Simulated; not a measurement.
**GeNH₂ (quartet): one geometry, many settings at distance Ge1–N2 = 2.315 Å**

What do other methods and options give for GeNH₂ (quartet) at this geometry, and how long do they take?

Program: an electronic-structure code, Gaussian basis. Level of theory: the settings change from run to run. These are calculated values, not measurements.

31 further runs of the same task are left out: 6 for a known fault of the program, 18 that didn't finish, 7 set aside as unsound or not needed.

### 1 What is computed

The geometry derives from a PBE0/def2-TZVP stationary point (not a proven minimum). One bond is set to the value named and the two fragments are kept rigid. No spin-orbit coupling is included. The filled d shell of Ge may be among the frozen orbitals whatever the setting's name suggests; the logs give the count.

4 atoms, charge 0, spin multiplicity 4.

Atoms are counted from 1 here; the program's logs count them from 0.

Bond lengths: Ge1–N2 2.315 Å, N2–H3 1.021 Å, N2–H4 1.021 Å. Angles: Ge1–N2–H3 125.6°, Ge1–N2–H4 125.6°, H3–N2–H4 108.9°.

### 2 CCSD(T) on UHF/cc-pVDZ

The input, in.yaml:

```yaml
crystal:
  periodic: [false, false, false]
  atoms:
    - {symbol: Ge, position_ang: [0.000000, 0.000000, 0.431903]}
    - {symbol: N, position_ang: [0.000000, 0.000000, -1.883353]}
    - {symbol: H, position_ang: [0.000000, 0.830871, -2.477269]}
    - {symbol: H, position_ang: [0.000000, -0.830871, -2.477269]}
basis:
  gaussian: {orbitals: cc-pVDZ}
magnetization: {spin_polarized: true, initial_magnetization: 3}
correlation: {method: ccsd_t, electrons: valence}
```

On the command line:

```
$ dft run in.yaml --threads 1 --pin off --events-out ev --progress --plain --max-ram 2393MiB
```

Standard output, shortened:

```text
Functional definition: HF
  name "HF"
  cite "Fock, Z. Phys. 61, 126 (1930) doi:10.1007/BF01340294"
  parent pbe
[...]
553 factors; integrals over basis functions are off by at most 1.2e-3 eV
[...]
mean field -57984.04385406 eV, -2130.8743086402 hartree, gradient 1.6e-6 eV, S^2 3.787801; 2 other end points of the search recorded, 0 dependent functions left out
determinant -57984.04385406 eV, -2130.8743086402 hartree, with singles and doubles -57990.52738279 eV, -2131.1125739264 hartree
determinant -57982.16939346 eV, -2130.8054234836 hartree, with singles and doubles -57988.80848875 eV, -2131.0494057354 hartree
determinant -57982.05685697 eV, -2130.8012878438 hartree, with singles and doubles -57988.67833006 eV, -2131.0446224917 hartree
10 core orbitals not correlated: weight in the atoms' cores, before any rotation towards them, 1.000 or more for the frozen orbitals, at most 0.000 for the correlated occupied ones
reference -57984.04385406 eV, -2130.8743086402 hartree; 12, 9 occupied and 29, 32 virtual orbitals, 553 factors
second order -5.58240801 eV of doubles, -0.00000000 eV of singles
cycle   1  -6.48334954 eV  change    1.8e-4 eV  update   9.2e-4
[...]
cycle   7  -6.48379986 eV  change    2.0e-5 eV  update   9.6e-6
perturbative correction -0.14781696 eV, -0.0054321731 hartree
Total energy: -57990.67547088 eV, -2131.1180160631 hartree
```

Run time: 4.5 s. Hardware: 1 thread of Arm Neoverse V1, shared host.

From the report: ⟨S²⟩ of the determinant 3.788 (pure quartet: 3.75); correlation -6.6316 eV; T1 0.011; largest double amplitude 0.05.

### 3 HF/cc-pVDZ

Edit in.yaml of step 2 so:

```diff
@@ -10,2 +10,4 @@
 magnetization: {spin_polarized: true, initial_magnetization: 3}
-correlation: {method: ccsd_t, electrons: valence}
+hamiltonian: {xc: hf}
+scf: {lower_state_search: full}
+output: {forces: true, orbitals: {seedname: orbitals}}
```

Same command.

Standard output, shortened:

```text
Functional definition: HF
  name "HF"
  cite "Fock, Z. Phys. 61, 126 (1930) doi:10.1007/BF01340294"
  parent pbe
[...]
553 factors; integrals over basis functions are off by at most 1.2e-3 eV
[...]
mean field -57984.04385406 eV, -2130.8743086402 hartree, gradient 2.4e-5 eV, S^2 3.787801; 10 other end points of the search recorded, 0 dependent functions left out
[...]
reference -57984.04385406 eV, -2130.8743086402 hartree; 22, 19 occupied and 29, 32 virtual orbitals, 553 factors
Total energy: -57984.04385406 eV, -2130.8743086402 hartree
Atom 0 at     0.000000     0.000000     0.431903 Å, force     0.000000     0.000000     0.400278 eV/Å
Atom 1 at     0.000000     0.000000    -1.883353 Å, force    -0.000000     0.000000    -0.640400 eV/Å
Atom 2 at     0.000000     0.830871    -2.477269 Å, force    -0.000000    -0.311490     0.120061 eV/Å
Atom 3 at     0.000000    -0.830871    -2.477269 Å, force    -0.000000     0.311490     0.120061 eV/Å
Dipole moment:     0.000000    -0.000000    -0.997532 e Å
```

It took 3 s on 1 thread of Arm Neoverse V1, shared host.

From the report: ⟨S²⟩ of the determinant 3.788 (pure quartet: 3.75).

### 4 CCSD(T) on UHF/STO-3G

Edit in.yaml of step 3 so:

```diff
@@ -8,6 +8,6 @@
 basis:
-  gaussian: {orbitals: cc-pVDZ}
+  gaussian: {orbitals: STO-3G}
 magnetization: {spin_polarized: true, initial_magnetization: 3}
-hamiltonian: {xc: hf}
+correlation: {method: ccsd_t, electrons: all, diis_vectors: 1}
 scf: {lower_state_search: full}
-output: {forces: true, orbitals: {seedname: orbitals}}
+output: {forces: true}
```

Same command.

Standard output, shortened:

```text
Functional definition: HF
  name "HF"
  cite "Fock, Z. Phys. 61, 126 (1930) doi:10.1007/BF01340294"
  parent pbe
[...]
262 factors; integrals over basis functions are off by at most 3.0e-5 eV
[...]
mean field -57320.54976225 eV, -2106.4913504987 hartree, gradient 1.3e-6 eV, S^2 3.769759; 13 other end points of the search recorded, 0 dependent functions left out
determinant -57320.54976225 eV, -2106.4913504987 hartree, with singles and doubles -57322.19363463 eV, -2106.5517616942 hartree
determinant -57318.48980581 eV, -2106.4156484956 hartree, with singles and doubles -57320.55523795 eV, -2106.4915517269 hartree
determinant -57318.32397242 eV, -2106.4095542311 hartree, with singles and doubles -57320.04539335 eV, -2106.4728152833 hartree
determinant -57318.26400048 eV, -2106.4073503028 hartree, with singles and doubles -57319.97321508 eV, -2106.4701627810 hartree
reference -57320.54976225 eV, -2106.4913504987 hartree; 22, 19 occupied and 3, 6 virtual orbitals, 262 factors
second order -1.13088450 eV of doubles, -0.00000000 eV of singles
cycle   1  -1.64393050 eV  change   -5.8e-5 eV  update   1.7e-3
[...]
cycle  48  -1.64525920 eV  change   -2.4e-7 eV  update   1.1e-6
perturbative correction -0.01126834 eV, -0.0004141038 hartree
[...]
Total energy: -57322.20628980 eV, -2106.5522267631 hartree
Atom 0 at     0.000000     0.000000     0.431903 Å, force    -0.000000    -0.000000    -0.332158 eV/Å
Atom 1 at     0.000000     0.000000    -1.883353 Å, force    -0.000000     0.000000     4.437396 eV/Å
Atom 2 at     0.000000     0.830871    -2.477269 Å, force     0.000000     2.057813    -2.052619 eV/Å
Atom 3 at     0.000000    -0.830871    -2.477269 Å, force     0.000000    -2.057813    -2.052619 eV/Å
Dipole moment:     0.000000     0.000000    -0.929788 e Å
```

It took 6 s on 1 thread of Arm Neoverse V1, shared host.

From the report: ⟨S²⟩ of the determinant 3.770 (pure quartet: 3.75); correlation -1.6565 eV; T1 0.004; largest double amplitude 0.09.

### 5 BCCD(T)/cc-pVDZ

Edit in.yaml of step 4 so:

```diff
@@ -8,6 +8,5 @@
 basis:
-  gaussian: {orbitals: STO-3G}
+  gaussian: {orbitals: cc-pVDZ}
 magnetization: {spin_polarized: true, initial_magnetization: 3}
-correlation: {method: ccsd_t, electrons: all, diis_vectors: 1}
-scf: {lower_state_search: full}
-output: {forces: true}
+hamiltonian: {xc: {name: PBE}}
+correlation: {method: bccd_t, electrons: valence}
```

Launched as before.

Standard output, shortened:

```text
Functional definition: PBE
  name "PBE"
  cite "Perdew, Burke & Ernzerhof, Phys. Rev. Lett. 77, 3865 (1996) doi:10.1103/PhysRevLett.77.3865"
  parent pbe
[...]
553 factors; integrals over basis functions are off by at most 1.2e-3 eV
[...]
mean field -58025.69318572 eV, -2132.4048933476 hartree, gradient 8.4e-6 eV, S^2 3.755469; 9 other end points of the search recorded, 0 dependent functions left out
10 core orbitals not correlated: weight in the atoms' cores, before any rotation towards them, 1.000 or more for the frozen orbitals, at most 0.000 for the correlated occupied ones
reference -57983.44333103 eV, -2130.8522398257 hartree; 12, 9 occupied and 29, 32 virtual orbitals, 553 factors
second order -5.94343538 eV of doubles, -0.45617074 eV of singles
cycle   1  -6.79742334 eV  change   -4.1e-1 eV  update   6.0e-2
[...]
cycle  11  -7.04027305 eV  change    1.1e-6 eV  update   1.3e-5
perturbative correction -0.15493037 eV, -0.0056935862 hartree
Total energy: -57990.63853445 eV, -2131.1166586743 hartree
```

It took 9 s on 1 thread of Arm Neoverse V1, shared host.

From the report: ⟨S²⟩ of the determinant 3.755 (pure quartet: 3.75); correlation -7.1952 eV; largest double amplitude 0.05.

### 6 CCSD(T) on ROHF/cc-pVDZ

Edit in.yaml of step 5 so:

```diff
@@ -9,4 +9,5 @@
   gaussian: {orbitals: cc-pVDZ}
-magnetization: {spin_polarized: true, initial_magnetization: 3}
-hamiltonian: {xc: {name: PBE}}
-correlation: {method: bccd_t, electrons: valence}
+magnetization: {spin_polarized: false, initial_magnetization: 3}
+correlation: {method: ccsd_t, electrons: valence}
+scf: {lower_state_search: off}
+output: {forces: true}
```

Launched as before.

Standard output, shortened:

```text
Functional definition: HF
  name "HF"
  cite "Fock, Z. Phys. 61, 126 (1930) doi:10.1007/BF01340294"
  parent pbe
[...]
553 factors; integrals over basis functions are off by at most 1.2e-3 eV
[...]
mean field -57983.80638437 eV, -2130.8655817901 hartree, gradient 6.0e-7 eV, S^2 3.750000; 0 other end points of the search recorded, 0 dependent functions left out
10 core orbitals not correlated: weight in the atoms' cores, before any rotation towards them, 1.000 or more for the frozen orbitals, at most 0.000 for the correlated occupied ones
reference -57983.80638437 eV, -2130.8655817901 hartree; 12, 9 occupied and 29, 32 virtual orbitals, 553 factors
second order -5.70256969 eV of doubles, -0.13464352 eV of singles
cycle   1  -6.45981909 eV  change   -6.2e-1 eV  update   6.1e-2
[...]
cycle  15  -6.71856697 eV  change    1.5e-8 eV  update   3.8e-7
perturbative correction -0.15021586 eV, -0.0055203312 hartree
[...]
Total energy: -57990.67516721 eV, -2131.1180049035 hartree
Atom 0 at     0.000000     0.000000     0.431903 Å, force     0.000000    -0.000000     0.286373 eV/Å
Atom 1 at     0.000000     0.000000    -1.883353 Å, force    -0.000000    -0.000000     0.515296 eV/Å
Atom 2 at     0.000000     0.830871    -2.477269 Å, force    -0.000000     0.356157    -0.400834 eV/Å
Atom 3 at     0.000000    -0.830871    -2.477269 Å, force    -0.000000    -0.356157    -0.400834 eV/Å
Dipole moment:     0.000000    -0.000000    -0.982385 e Å
Checks for a lower state left out: starts, cluster_reference, orbital_swaps, neighbouring_geometries, increment
```

Wall time 10 s (1 thread of Arm Neoverse V1, shared host).

From the report: correlation -6.8688 eV; T1 0.013; largest double amplitude 0.05.

### 7 The runs in one table

Where basis and cores are those of an earlier UCCSDT(Q)/cc-pVDZ run (-57990.2478 eV), and the state is the same kind, the miss against it is given.

```
                            level  correlated  functions  energy (eV)  from UCCSDT(Q) (meV)   time
           CCSD(T) on UHF/cc-pVDZ     valence         51  -57990.6755                        4.5 s
                       HF/cc-pVDZ                     51  -57984.0439                6203.9    3 s
            CCSD(T) on UHF/STO-3G         all         25  -57322.2063                          6 s
BCCD(T)/cc-pVDZ (on PBE orbitals)     valence         51  -57990.6385                          9 s
          CCSD(T) on ROHF/cc-pVDZ     valence         51  -57990.6752                         10 s
```

### 8 Outcome

| quantity | value |
| --- | --- |
| runs | 5 |
| quickest | HF/cc-pVDZ, 3 s |
| slowest | CCSD(T) on ROHF/cc-pVDZ, 10 s |

What this shows: Total energies in different bases, with other cores or another treatment of relativity can't be set against each other. CCSD(T) on ROHF/cc-pVDZ took 3 times as long as HF/cc-pVDZ; the jobs differ in more than the method. Hartree-Fock, CASSCF and CASCI lack dynamic correlation by design.
